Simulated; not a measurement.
# YbB6 (Pm-3m): further runs on one cell

Aim: for YbB6 (Pm-3m) in the cell below, make these runs: field gradients and densities at the nuclei; the cell as listed in the source, atoms relaxed.

The COD entry's cell or inner coordinates are ideal or old and differ from later refinements, so a difference from it is no clean test against experiment.

Computed with an electronic-structure code (DFT r²SCAN, scalar-relativistic, plane waves, PAW, unless a step's input says otherwise).

**1. The starting structure**

Symmetry: Pm-3m, No. 221, cubic system. Conventional cell: a = 4.109 Å, b = 4.109 Å, c = 4.109 Å, α = 90.00°, β = 90.00°, γ = 90.00°. Yb (site symmetry m-3m) is surrounded by 24 B at 3.02 Å. Around B (site symmetry 4mm) lie 5 B at 1.65 to 1.74 Å.

Coordinates:

```cif
data_structure
_symmetry_space_group_name_H-M 'Pm-3m'
_symmetry_Int_Tables_number 221
_cell_length_a 4.1095
_cell_length_b 4.1095
_cell_length_c 4.1095
_cell_angle_alpha 90.000
_cell_angle_beta 90.000
_cell_angle_gamma 90.000
_cell_volume 69.40
loop_
_atom_site_label
_atom_site_type_symbol
_atom_site_symmetry_multiplicity
_atom_site_Wyckoff_symbol
_atom_site_fract_x
_atom_site_fract_y
_atom_site_fract_z
_atom_site_occupancy
Yb1 Yb 1 a 0.00000 0.00000 0.00000 1
B1 B 6 f 0.20053 0.50000 0.50000 1
```

This cell comes from an earlier session at r²SCAN: 9.914 Å³/atom at 0.09 GPa, on a 8×8×8 mesh.

**2. Field gradients and densities at the nuclei**

File input.yaml:

```yaml
crystal:
  lattice:
    - [4.1094724848, 0.0, 0.0]
    - [0.0, 4.1094724848, 0.0]
    - [0.0, 0.0, 4.1094724848]
  atoms:
    - { symbol: Yb, position: [0.0, 0.0, 0.0] }
    - { symbol: B, position: [0.2005317366, 0.5, 0.5] }
    - { symbol: B, position: [0.5, 0.2005317366, 0.5] }
    - { symbol: B, position: [0.7994682634, 0.5, 0.5] }
    - { symbol: B, position: [0.5, 0.7994682634, 0.5] }
    - { symbol: B, position: [0.5, 0.5, 0.2005317366] }
    - { symbol: B, position: [0.5, 0.5, 0.7994682634] }
basis:
  ecutwfc: 500
  ecutrho_ratio: 4
kpoints:
  mp_grid: { grid: [8, 8, 8] }
hamiltonian:
  xc: r2scan
scf:
  occupations: { method: gaussian, width: 0.05 }
output:
  forces: true
  stress: true
  eigenvalues: true
  efg:
    contact_densities: true
    quadrupole_moments_barn: { B: 0.04059, Yb: 2.8 }
```

The run is started by

```console
dft run input.yaml --threads 4 --pin off --max-ram 10240MiB --backend cpu --events-out ev --progress --plain --runs-dir out
```

The log of the run:

```text
Warning: RAYON_NUM_THREADS=4 ignored (pool sized by the plan → 4); use --threads N
Yb: output.efg is read without spin–orbit coupling, which moves field gradients at and beside such atoms by some per cent and up to a factor of two; PAW files take it under magnetization.noncollinear and magnetization.spin_orbit
Engine: dft, x86_64-unknown-linux-gnu
Pseudopotentials: kind: paw
Pseudopotential: Yb, paw, valence charge 24, recommended cutoff 500 eV (meta_gga), Yb.paw
Pseudopotential: B, paw, valence charge 3, recommended cutoff 500 eV (meta_gga), B.paw
Functional definition: r2SCAN
  parameter k0 = 0.174
  parameter k1 = 0.065
  parameter a1 = 4.9479
  exchange = r2scan_x(k0 = k0, k1 = k1, a1 = a1)
  correlation = r2scan_c
Crystal: 7 atoms, lattice volume = 69.400 Å³
Basis set: ecut = 500 eV, 1791 PW (Γ), exchange–correlation on 120×120×120 points (64 copies of the dense FFT grid, shifted against one another)
Bands: 28, of which v1, the nominal top of the filled ones, is band 21 counted from 1 (20 counted from 0)
Symmetry: 48 space group operations
Space group: Pm-3m (ITA 221), of the structure as read, at distance tolerance 4.1e-5 Å
k-points: 35 of 512
Non-local potential: Yb, projectors of the file, l = 0: 3, l = 1: 2, l = 2: 2, l = 3: 3
Non-local potential: B, projectors of the file, l = 0: 2, l = 1: 2, l = 2: 1
PAW form: soft (Blöchl's): semilocal exchange-correlation on the pseudo side does not see the compensation charge
PAW frozen core: Yb, regenerated for the run's functional (the file was generated under x = pbe(κ = 0.804, μ = 0.2195149727645171), c = pbe(β = 0.06672455060314922))
PAW frozen core: B, regenerated for the run's functional (the file was generated under x = pbe(κ = 0.804, μ = 0.2195149727645171), c = pbe(β = 0.06672455060314922))
PAW one-centre angular grid: Yb, 2702 points (default); XC on 160 Gauss nodes
PAW one-centre angular grid: B, 302 points (default); XC on 160 Gauss nodes
Initial density: superposition of atomic densities (neutral atoms: chi_scale 0, normalization atom), corrected by the library's trained network
Initial wavefunctions: pseudopotential atomic-orbital guess
Functional: x = r2scan, c = r2scan; τ floored in thin density (d = 2e-4 eV/Å³)
SCF iter   1: F=—  HF=-14748.626211 eV  |F-HF|=—  |Δ(HF+E_count)|=         —  Δρ=3.19e-2  dr2=6.46e-1  dr2_τ=9.10e-1  ethr=1.77e-3  ⟨swp⟩=6.1  Hψ=4315  notcnv=0  defer=1
preconditioner: auto → Resta (q_TF=auto, 2.509 Å⁻¹)  ε∞=6.6  [insulator: Δε(μ)=0.238 eV  Ē_g=11.905 eV  σ=0.050 eV  W_gap=1.00  n_scr=18 (ndim 8)  ℏωp=28.2 eV  f_vac=0.000  D(μ)=0.00/eV (n_scr^D=0)  ε∞_Penn≈6.6]
SCF iter   2: F=—  HF=-14749.565112 eV  |F-HF|=—  |Δ(HF+E_count)|=   9.39e-1  Δρ=1.26e-1  dr2=9.95e0  dr2_τ=2.18e-2  ethr=1.54e-3  ⟨swp⟩=4.4  Hψ=2425  notcnv=0  defer=89  recentre
preconditioner: auto → Kerker (q_TF=auto, 2.509 Å⁻¹)  [metal: Δε(μ)=0.024 eV  Ē_g=11.186 eV  σ=0.050 eV  W_gap=0.25  n_scr=18 (ndim 8)  ℏωp=28.2 eV  f_vac=0.000  D(μ)=10.23/eV (n_scr^D=170)]
SCF iter   3: F=—  HF=-14748.625682 eV  |F-HF|=—  |Δ(HF+E_count)|=   9.39e-1  Δρ=1.63e-2  dr2=1.72e-1  dr2_τ=3.12e-4  ethr=1.54e-3  ⟨swp⟩=2.9  Hψ=2257  notcnv=0  defer=59
SCF iter   4: F=—  HF=-14748.596289 eV  |F-HF|=—  |Δ(HF+E_count)|=   2.94e-2  Δρ=3.20e-3  dr2=7.09e-3  dr2_τ=1.41e-4  ethr=4.08e-4  ⟨swp⟩=2.0  Hψ=1625  notcnv=0  defer=48
automatic band count: iteration 4 solves 27 bands in place of 28: the levels show a gap, and the empty bands left out lie too high to hold charge; the band table lists the bands solved (type scf.n_extra_bands for more)
SCF iter   5: F=—  HF=-14748.597222 eV  |F-HF|=—  |Δ(HF+E_count)|=   9.34e-4  Δρ=3.53e-3  dr2=8.39e-3  dr2_τ=6.45e-5  ethr=1.69e-5  ⟨swp⟩=2.0  Hψ=1207  notcnv=0  defer=13
automatic band count: iteration 5 solves 26 bands in place of 27: the levels show a gap, and the empty bands left out lie too high to hold charge; the band table lists the bands solved (type scf.n_extra_bands for more)
SCF iter   6: F=—  HF=-14748.597908 eV  |F-HF|=—  |Δ(HF+E_count)|=   6.85e-4  Δρ=5.12e-3  dr2=1.67e-2  dr2_τ=2.23e-5  ethr=1.69e-5  ⟨swp⟩=2.0  Hψ=1740  notcnv=0  defer=13
SCF iter   7: F=—  HF=-14748.597229 eV  |F-HF|=—  |Δ(HF+E_count)|=   6.79e-4  Δρ=3.96e-3  dr2=9.97e-3  dr2_τ=2.49e-5  ethr=1.69e-5  ⟨swp⟩=5.6  Hψ=2765  notcnv=0  defer=61
automatic band count: iteration 7 solves 28 bands in place of 26: the levels no longer show a gap clear of their residuals, so the SCF keeps every band
SCF iter   8: F=—  HF=-14748.596245 eV  |F-HF|=—  |Δ(HF+E_count)|=   9.84e-4  Δρ=1.74e-3  dr2=1.94e-3  dr2_τ=4.15e-6  ethr=1.69e-5  ⟨swp⟩=1.1  Hψ=1264  notcnv=0  defer=61
SCF iter   9: F=—  HF=-14748.596059 eV  |F-HF|=—  |Δ(HF+E_count)|=   1.86e-4  Δρ=8.69e-4  dr2=5.00e-4  dr2_τ=4.61e-7  ethr=4.63e-6  ⟨swp⟩=1.0  Hψ=917  notcnv=0  defer=61
SCF iter  10: F=—  HF=-14748.595994 eV  |F-HF|=—  |Δ(HF+E_count)|=   6.44e-5  Δρ=8.84e-5  dr2=7.12e-6  dr2_τ=2.49e-8  ethr=1.19e-6  ⟨swp⟩=1.1  Hψ=920  notcnv=0  defer=61
SCF iter  11: F=—  HF=-14748.595994 eV  |F-HF|=—  |Δ(HF+E_count)|=   5.09e-8  Δρ=3.16e-5  dr2=1.12e-6  dr2_τ=7.33e-9  ethr=1.69e-8  ⟨swp⟩=2.1  Hψ=1120  notcnv=0  defer=61
SCF iter  12: F=—  HF=-14748.595994 eV  |F-HF|=—  |Δ(HF+E_count)|=   1.53e-7  Δρ=1.05e-5  dr2=5.31e-8  dr2_τ=1.54e-9  ethr=2.38e-10  ⟨swp⟩=8.7  Hψ=5185  notcnv=0
SCF iter  13: F=-14748.595994 eV  HF=-14748.595994 eV  |F-HF|=2.49e-8  |Δ(HF+E_count)|=   3.22e-8  Δρ=2.11e-6  dr2=1.39e-9  dr2_τ=1.79e-10  ethr=1.26e-10  ⟨swp⟩=4.3  Hψ=3090  notcnv=0
SCF 1 converged in 13 iterations: F = -14748.595994 eV  dr2 = 1.39e-9
SCF converged after 13 iterations
Free energy (F): -14748.595994 eV
Harris-Foulkes:  -14748.595994 eV  (|F-HF|=2.49e-8)
Internal energy: -14748.594389 eV  (E = F + TS)
E sigma→0 (E₀):  -14748.595191 eV
Entropy (-TS):   -0.001606 eV (-0.229 meV/atom)
Fermi energy:    11.520053 eV
--- Per-component energies (eV) ---
  E_band       = 92.690246
  E_kinetic    = 656.315932
  E_local      = -6474.334989  (includes V_loc(G=0)·N_el)
  E_nonlocal   = 613.763475
  E_hartree    = 2824.097064
  E_xc         = -352.517798
  E_vxc        = -481.381622  (∫ρ·V_xc dr)
  E_paw        = -7843.950271  (= ΣΔE_a)
  E_vpaw       = 104.016654  (= ΣTr[D̂ρ^β])
  E_aug_tail   = -0.000008  (compensation charges beyond the density's cutoff)
  E_vtau       = 26.117264  (kinetic-family band-sum trace: ∫τ·v_τ [+ j·A + Jᵃ·Aᵃ] dr)
  E_ewald      = -4172.706348
  E_core_change = 0.738554  (= ΣΔE_core)
  E_smearing   = -0.001606  (= −TS)
  E_closure    = -0.000000  (closes the sum)
  Σ components = -14748.595994   (vs F -14748.595994, Δ=0.00e0)
--- Forces (eV/Å), atoms counted from 1 ---
  atom   1  Yb    -0.00000000     0.00000000     0.00000000
  atom   2  B      0.00007828     0.00000000     0.00000000
  atom   3  B     -0.00000000     0.00007828     0.00000000
  atom   4  B     -0.00007828    -0.00000000     0.00000000
  atom   5  B      0.00000000    -0.00007828    -0.00000000
  atom   6  B      0.00000000     0.00000000     0.00007828
  atom   7  B      0.00000000    -0.00000000    -0.00007828
  max |Σ_I F_I| component: 3.56e-17 eV/Å
--- Stress (GPa, compression-positive) ---
        0.091204      -0.000000       0.000000
        0.000000       0.091204       0.000000
        0.000000       0.000000       0.091204
  P = ⅓ Tr σ = 0.0912 GPa (0.912 kbar)
--- PAW observables at the nuclei: V_zz in 10²¹ V/m², potentials from the cell's mean, atoms counted from 1 ---
  atom   1  Yb V_zz =    -0.000000   η = 0.0000   by run symmetry: forbidden   C_q = -0.0000 MHz
            electrostatic potential = -13560.477480 V   contact ρ = 6425757.392756 e/Å³
  atom   2  B  V_zz =    -1.252787   η = 0.0000   by run symmetry: allowed   C_q = -1.2296 MHz
            electrostatic potential = -328.673336 V   contact ρ = 484.957880 e/Å³
  atom   3  B  V_zz =    -1.252787   η = 0.0000   by run symmetry: allowed   C_q = -1.2296 MHz
            electrostatic potential = -328.673336 V   contact ρ = 484.957880 e/Å³
  atom   4  B  V_zz =    -1.252787   η = 0.0000   by run symmetry: allowed   C_q = -1.2296 MHz
            electrostatic potential = -328.673336 V   contact ρ = 484.957880 e/Å³
  atom   5  B  V_zz =    -1.252787   η = 0.0000   by run symmetry: allowed   C_q = -1.2296 MHz
            electrostatic potential = -328.673336 V   contact ρ = 484.957880 e/Å³
  atom   6  B  V_zz =    -1.252787   η = 0.0000   by run symmetry: allowed   C_q = -1.2296 MHz
            electrostatic potential = -328.673336 V   contact ρ = 484.957880 e/Å³
  atom   7  B  V_zz =    -1.252787   η = 0.0000   by run symmetry: allowed   C_q = -1.2296 MHz
            electrostatic potential = -328.673336 V   contact ρ = 484.957880 e/Å³
--- Band table (eV; the first three rows and the last of 35) ---
  k-point 0: bands = ["-41.6164", "-13.3639", "-13.3639", "-13.3639", "-4.6491", "3.4090", "3.8235", "3.8235", "3.8235", "4.9998", "4.9998", "10.5483", "10.5483", "10.5483", "11.1536", "11.1536", "11.1536", "11.2838", "11.3229", "11.3229", "11.3229", "13.9780", "13.9780", "13.9780", "14.9627", "14.9627", "16.9326", "17.4598"]
  k-point 1: bands = ["-41.6162", "-13.3763", "-13.3624", "-13.3624", "-4.5857", "2.5820", "3.8707", "3.8707", "3.9843", "5.0545", "5.8613", "10.0198", "10.0198", "10.5688", "11.1400", "11.2377", "11.2377", "11.3146", "11.3265", "11.3420", "11.3420", "12.9775", "14.4467", "14.4467", "15.1217", "16.1237", "16.4460", "17.0592"]
  k-point 2: bands = ["-41.6158", "-13.4062", "-13.3589", "-13.3589", "-4.4213", "1.5599", "3.9939", "3.9939", "4.1330", "5.1964", "7.2507", "9.1815", "9.1815", "10.6119", "11.0641", "11.2781", "11.2781", "11.2931", "11.3669", "11.3669", "11.4490", "11.9202", "14.8709", "14.8709", "15.2970", "16.0655", "16.6490", "17.3215"]
  k-point 34: bands = ["-41.6126", "-13.4162", "-13.4162", "-13.4162", "-3.5990", "1.6075", "1.6075", "1.6075", "6.2885", "6.2885", "6.2885", "9.7620", "9.7620", "9.7620", "11.2547", "11.2781", "11.2781", "11.2781", "11.2878", "11.2878", "11.2878", "14.9668", "17.0061", "17.5953", "17.5953", "17.7020", "17.7020", "17.7020"]
```

It took 3.1 s on 4 threads of Intel Xeon Platinum 8488C (Sapphire Rapids), shared host; peak memory 0.64 GiB.

Read off: volume 9.914 Å³/atom, pressure 0.09 GPa, gap on the mesh 0.06 eV.

```tsv
site	Vzz (10²¹ V/m²)	η	isotope	CQ (MHz)
Yb1	0.000	0.00	173Yb	0.00
B2	-1.253	0.00	11B	-1.23
B3	-1.253	0.00	11B	-1.23
B4	-1.253	0.00	11B	-1.23
B5	-1.253	0.00	11B	-1.23
B6	-1.253	0.00	11B	-1.23
B7	-1.253	0.00	11B	-1.23
```

[end of part 1 of 2]
